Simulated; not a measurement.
# ThH3 (I4/mmm): from the first guess to the electronic structure, part 3 of 3

What volume does ThH3 (I4/mmm) take, and is it a metal or an insulator at this level? The pressure is brought towards zero step by step, and the electronic structure follows.

DFT LDA, scalar-relativistic, plane waves, PAW.

## (9) The electronic structure

File input.yaml:

```yaml
crystal:
  lattice:
    - [-1.73062202, 1.73062202, 3.2381815978]
    - [1.73062202, -1.73062202, 3.2381815978]
    - [1.73062202, 1.73062202, -3.2381815978]
  atoms:
    - { symbol: H, position: [0.75, 0.25, 0.5] }
    - { symbol: H, position: [0.25, 0.75, 0.5] }
    - { symbol: H, position: [0.5, 0.5, 0.0] }
    - { symbol: Th, position: [0.0, 0.0, 0.0] }
basis:
  ecutwfc: 420
  ecutrho_ratio: 4
kpoints:
  mp_grid: { grid: [12, 12, 12] }
  band_path:
    path:
      - [[0.0, 0.0, 0.0], [0.0, 0.0, 0.5], [0.25, 0.25, 0.25], [0.0, 0.5, 0.0], [0.0, 0.0, 0.0], [0.5, 0.5, -0.5], [0.32140721, 0.67859279, -0.32140721]]
      - [[-0.32140721, 0.32140721, 0.32140721], [0.0, 0.0, 0.0]]
      - [[0.0, 0.0, 0.5], [-0.14281442, 0.14281442, 0.5]]
      - [[0.5, 0.5, -0.14281442], [0.5, 0.5, -0.5]]
    npoints: 14
hamiltonian:
  xc: lda
scf:
  occupations: { method: gaussian, width: 0.05 }
  n_extra_bands: 14
output:
  forces: true
  stress: true
  eigenvalues: true
  populations: true
  hubbard: { sites: [{ species: Th, l: f }] }
  dos: { projected: true, de: 0.02, nscf_kmesh: { grid: [18, 18, 18] } }
  bader: false
  write_density: true
  write_potential: true
  elf: true
  volumetric_format: npy
```

Launch:

```bash
dft run input.yaml --threads 4 --pin off --max-ram 4096MiB --backend cpu --events-out ev --progress --plain --runs-dir out
```

The program printed:

```text
Warning: RAYON_NUM_THREADS=4 ignored (pool sized by the plan → 4); use --threads N
Th: projections on atomic orbitals take those of the free atom [Xe 4f14 5d10] 5f0 6s2 6p6 6d2 7s2, of charge +0.00 (hamiltonian.pseudopotentials.projection_atoms); the dataset's partial waves leave at most 9.8e-5 of an orbital's norm unspanned inside its sphere
scf.n_extra_bands = 14 over 8 filled bands (N_el = 15.0): the run solves 22 bands
Engine: dft, x86_64-unknown-linux-gnu
Pseudopotentials: kind: paw
Pseudopotential: H, paw, valence charge 1, recommended cutoff 420 eV (normal), H.paw
Pseudopotential: Th, paw, valence charge 12, recommended cutoff 420 eV (normal), Th.paw
Functional definition: SPW92
  exchange = slater_x
  correlation = pw_c
Crystal: 4 atoms, lattice volume = 38.794 Å³
Basis set: ecut = 420 eV, 763 PW (Γ)
Bands: 22, of which v1, the nominal top of the filled ones, is band 8 counted from 1 (7 counted from 0)
Symmetry: 16 space group operations
Space group: I4/mmm (ITA 139), of the structure as read, at distance tolerance 3.4e-5 Å
k-points: 163 of 1728
Non-local potential: H, projectors of the file, l = 0: 2, l = 1: 1
Non-local potential: Th, projectors of the file, l = 0: 3, l = 1: 2, l = 2: 2, l = 3: 3
PAW form: soft (Blöchl's): semilocal exchange-correlation on the pseudo side does not see the compensation charge
PAW frozen core: Th, regenerated for the run's functional, and the local potential with it (the file was generated under x = pbe(κ = 0.804, μ = 0.2195149727645171), c = pbe(β = 0.06672455060314922))
PAW one-centre angular grid: H, 110 points (default); XC on 64 Gauss nodes
PAW one-centre angular grid: Th, 590 points (default); XC on 64 Gauss nodes
Initial density: superposition of atomic densities (neutral atoms: chi_scale 0, normalization atom), corrected by the library's trained network
Initial wavefunctions: pseudopotential atomic-orbital guess
Functional: x = slater, c = lda
SCF iter   1: F=—  HF=-12921.270698 eV  |F-HF|=—  |Δ(HF+E_count)|=         —  Δρ=1.39e-2  dr2=6.15e-2  ethr=1.77e-3  ⟨swp⟩=6.0  Hψ=18334  notcnv=0  defer=84
preconditioner: auto → Kerker (q_TF=auto, 2.329 Å⁻¹)  [metal: Δε(μ)=0.026 eV  Ē_g=15.582 eV  σ=0.050 eV  W_gap=0.29  n_scr=10 (ndim 8)  ℏωp=21.5 eV  f_vac=0.000  D(μ)=1.38/eV (n_scr^D=10)]
SCF iter   2: F=—  HF=-12921.254330 eV  |F-HF|=—  |Δ(HF+E_count)|=   1.64e-2  Δρ=6.91e-3  dr2=1.58e-2  ethr=4.10e-4  ⟨swp⟩=2.0  Hψ=5703  notcnv=0  defer=837
SCF iter   3: F=—  HF=-12921.249078 eV  |F-HF|=—  |Δ(HF+E_count)|=   5.25e-3  Δρ=7.91e-4  dr2=2.09e-4  ethr=1.05e-4  ⟨swp⟩=2.0  Hψ=3927  notcnv=0  defer=989
SCF iter   4: F=—  HF=-12921.249041 eV  |F-HF|=—  |Δ(HF+E_count)|=   3.64e-5  Δρ=1.58e-4  dr2=6.79e-6  ethr=1.39e-6  ⟨swp⟩=2.1  Hψ=3443  notcnv=0  defer=989
SCF iter   5: F=—  HF=-12921.249041 eV  |F-HF|=—  |Δ(HF+E_count)|=   3.19e-8  Δρ=1.78e-5  dr2=1.21e-7  ethr=4.53e-8  ⟨swp⟩=1.5  Hψ=3074  notcnv=0  defer=989
SCF iter   6: F=-12921.249041 eV  HF=-12921.249041 eV  |F-HF|=4.00e-11  |Δ(HF+E_count)|=   3.58e-9  Δρ=3.80e-6  dr2=4.39e-9  ethr=6.67e-10  ⟨swp⟩=12.9  Hψ=20020  notcnv=0
SCF 1 converged in 6 iterations: F = -12921.249041 eV  dr2 = 4.39e-9
NSCF: frozen V_eff on 130 k-points
NSCF: frozen V_eff on 480 k-points
SCF converged after 6 iterations
Free energy (F): -12921.249041 eV
Harris-Foulkes:  -12921.249041 eV  (|F-HF|=4.00e-11)
Internal energy: -12921.247071 eV  (E = F + TS)
E sigma→0 (E₀):  -12921.248056 eV
Entropy (-TS):   -0.001970 eV (-0.493 meV/atom)
Fermi energy:    14.086101 eV
--- Per-component energies (eV) ---
  E_band       = -7.199714
  E_kinetic    = 269.260218
  E_local      = -337.061213  (includes V_loc(G=0)·N_el)
  E_nonlocal   = 165.904606
  E_hartree    = 80.878517
  E_xc         = -414.898266
  E_vxc        = -216.260962  (∫ρ·V_xc dr)
  E_paw        = -11691.689789  (= ΣΔE_a)
  E_vpaw       = -50.795862  (= ΣTr[D̂ρ^β])
  E_aug_tail   = -0.003459  (compensation charges beyond the density's cutoff)
  E_ewald      = -993.878564
  E_core_change = 0.240879  (= ΣΔE_core)
  E_smearing   = -0.001970  (= −TS)
  E_closure    = -0.000000  (closes the sum)
  Σ components = -12921.249041   (vs F -12921.249041, Δ=0.00e0)
--- Forces (eV/Å), atoms counted from 1 ---
  atom   1  H      0.00000000    -0.00000000     0.00000000
  atom   2  H     -0.00000000    -0.00000000     0.00000000
  atom   3  H      0.00000000     0.00000000    -0.00000000
  atom   4  Th     0.00000000     0.00000000     0.00000000
  max |Σ_I F_I| component: 3.25e-19 eV/Å
--- Stress (GPa, compression-positive) ---
        0.004852      -0.000000       0.000000
       -0.000000       0.004852       0.000000
       -0.000000      -0.000000      -0.004104
  P = ⅓ Tr σ = 0.0019 GPa (0.019 kbar)
--- Band table (eV; the first three rows and the last of 163) ---
  k-point 0: bands = ["-25.9046", "-3.4041", "-2.9110", "-2.9110", "4.6711", "10.6176", "11.0824", "12.7667", "14.5985", "15.2816", "15.2816", "15.5733", "15.5733", "16.7120", "16.9407", "16.9407", "19.1156", "19.3774", "19.6744", "23.2158", "27.2506", "27.2506"]
  k-point 1: bands = ["-25.8866", "-3.4100", "-3.1295", "-3.0205", "5.0881", "10.2462", "11.1755", "13.0579", "14.2001", "15.2063", "15.5996", "15.6484", "15.6919", "16.8066", "16.8875", "16.9881", "18.9589", "19.4223", "19.7295", "23.5416", "27.3740", "28.3723"]
  k-point 2: bands = ["-25.8374", "-3.6247", "-3.4277", "-3.3060", "6.1189", "9.4611", "11.1632", "13.8067", "13.8315", "14.5515", "15.8517", "16.0595", "16.1334", "16.8722", "17.1075", "17.1827", "18.0696", "20.3238", "20.4100", "24.5259", "27.4303", "27.5494"]
  k-point 162: bands = ["-25.8304", "-4.8670", "-3.1238", "-3.1238", "7.3249", "8.8682", "10.4089", "15.6549", "15.8142", "15.8142", "15.9554", "15.9554", "16.3038", "16.4118", "19.8401", "19.8401", "20.0634", "20.2721", "20.5423", "21.8833", "23.7206", "23.7206"]
--- Löwdin populations: 4 sites ---
  site symbol       q [e]
     0      H      1.0541
     1      H      1.0541
     2      H      1.0364
     3     Th     11.8214
  spilling = 0.002272 (of n_electrons = 15.000000)
--- Occupation matrices: 1 shell (Löwdin-built; ε = 2.00e-2, provisional) ---
  Th3 f_5F: site group D4h (4/mmm)
  Th3 f_5F -      Tr n = 0.3350  λ = 0.022 0.022 0.034 0.034 0.073 0.073 0.077  [4× z3 0.25 (T1u 0.75) Eu(0.50) | 3× z(x2-y2) 0.33 (T2u 1.00) Eu(0.67)]
  Tr n, λ and their labels are of the run-group-symmetrised matrices; stabiliser: 32 of 32 elements of G0×{1,Θ} (closed), max defect 1.9e-16 at τ = 4.2e-3
```

It took 9.6 s on 4 threads of an x86-64 CPU, shared host; peak memory 0.54 GiB.

In short: volume 9.699 Å³/atom, pressure 0.00 GPa, metallic.

From the band file, the three levels under and over the Fermi level at the path's corners (eV, zero at the Fermi level):

```
point             filled           empty
    Γ  -3.47 -3.00 -1.32  0.51 1.20 1.20
    X  -6.85 -6.59 -3.08  0.52 1.63 1.72
    P  -5.14 -5.14 -0.80  1.68 1.68 2.52
    N  -3.77 -3.09 -1.34  1.16 1.40 1.65
    M  -6.76 -5.22 -3.68  1.57 1.73 1.73
    S  -5.07 -5.04 -4.08  0.64 0.88 1.43
   S0  -5.07 -5.04 -4.08  0.64 0.88 1.43
    R  -6.08 -6.02 -3.16  0.95 1.12 1.28
    G  -6.08 -6.02 -3.16  0.95 1.12 1.28
```

Bands that cross the Fermi level on the path (counted from 0), with the number of crossings: 7: 8, 8: 2.

States per cell in windows of 1 eV (zero at the Fermi level), total and by projection:

```
from  to  total  Th 5f  Th 6d  H 1s
  -7  -6   1.27   0.01   0.52  0.50
  -6  -5   1.21   0.04   0.52  0.52
  -5  -4   1.91   0.17   0.62  0.95
  -4  -3   1.19   0.19   0.26  0.66
  -3  -2   0.09   0.01   0.02  0.05
  -2  -1   0.04   0.00   0.04  0.00
  -1   0   0.90   0.20   0.63  0.03
   0   1   2.22   1.31   0.72  0.06
   1   2   5.46   4.45   0.80  0.07
   2   3   5.45   4.91   0.44  0.05
   3   4   2.75   1.58   1.03  0.08
   4   5   2.25   0.51   1.31  0.20
   5   6   1.60   0.22   0.81  0.37
```

How the shells are filled (orbitals counted by the eigenvalues of the occupation matrices):

```
         shell    channel  electrons  over 0.8  0.2 to 0.8  under 0.2
Th 5f (atom 4)  each spin       0.33         0           0          7
```

Axes a, b and c in the maps are those of this run's conventional cell (a, b, c = 3.461, 3.461, 6.476 Å).

Density in a lattice plane of the grid's cell (edges 3.46 and 6.48 Å, at 0.000 of the third edge), which holds H and Th.

Values in e/Å³, 12 rows by 6 columns:
```
1.46 1.46 0.39 0.20 0.39 1.46
0.70 0.43 0.30 0.48 0.30 0.43
0.12 0.13 0.38 1.64 0.38 0.13
0.11 0.11 0.23 0.48 0.23 0.11
0.40 0.22 0.16 0.20 0.16 0.22
1.64 0.39 0.17 0.19 0.17 0.39
0.40 0.22 0.16 0.20 0.16 0.22
0.11 0.11 0.23 0.48 0.23 0.11
0.12 0.13 0.38 1.64 0.38 0.13
0.70 0.43 0.30 0.48 0.30 0.43
1.46 1.46 0.39 0.20 0.39 1.46
0.59 1.52 0.56 0.19 0.56 1.52
```
Columns run along the first of these edges and rows up along the second, over one cell in 6 and 12 even steps from the bottom left corner. Atoms in the plane (fractional): H at (0.50, 0.75), H at (0.50, 0.25), H at (0.00, 0.50), Th at (0.00, 0.00).

ELF in the same plane.

Ten even steps from '0' (0.03) to '9' (1.00):
```
027742124773
778622322687
775226762257
321279997212
001499999410
001489998410
321247774212
874212321247
998311111379
999411111499
997311111389
874212321247
321247774212
001489998410
001499999410
321279997212
775226762257
778622322687
037742124772
006752125760
```
Columns run along the first of these edges and rows up along the second, over one cell in 12 and 20 even steps from the bottom left corner. Atoms in the plane (fractional): H at (0.50, 0.75), H at (0.50, 0.25), H at (0.00, 0.50), Th at (0.00, 0.00).

Both are smooth fields of the valence electrons: close to the nuclei they are not physical.

Outside the cores ELF peaks at 1.00 at H.

## (10) What came out

The summary covers parts 1 to 3. Changes of volume or cell count from the first structure of part 1.

```
                     quantity                                                                      value
                  space group                                                           I4/mmm (No. 139)
            conventional cell  a = 3.461 Å, b = 3.461 Å, c = 6.476 Å, α = 90.00°, β = 90.00°, γ = 90.00°
                       volume                                                              9.699 Å³/atom
                     pressure                                                                   0.00 GPa
                          gap                                                               none (metal)
    states at the Fermi level                                                    about 2 per eV per cell
highest ELF outside the cores                                                   1.00, about 0.0 Å from H
```

**Reading.** Over the 6 runs shown the cell moved from 11.05 to 9.70 Å³/atom, a change of -12.2 %, where the pressure is zero within 0.01 GPa. Bands cross the Fermi level, so it is a metal at this level; the largest share of the states at the Fermi level is Th 6d (50 % of the projected weight, then Th 5f with 43 %). Spin–orbit coupling is left out, though the cell holds Th; in elements this heavy it can shift levels and gaps by tenths of an eV.
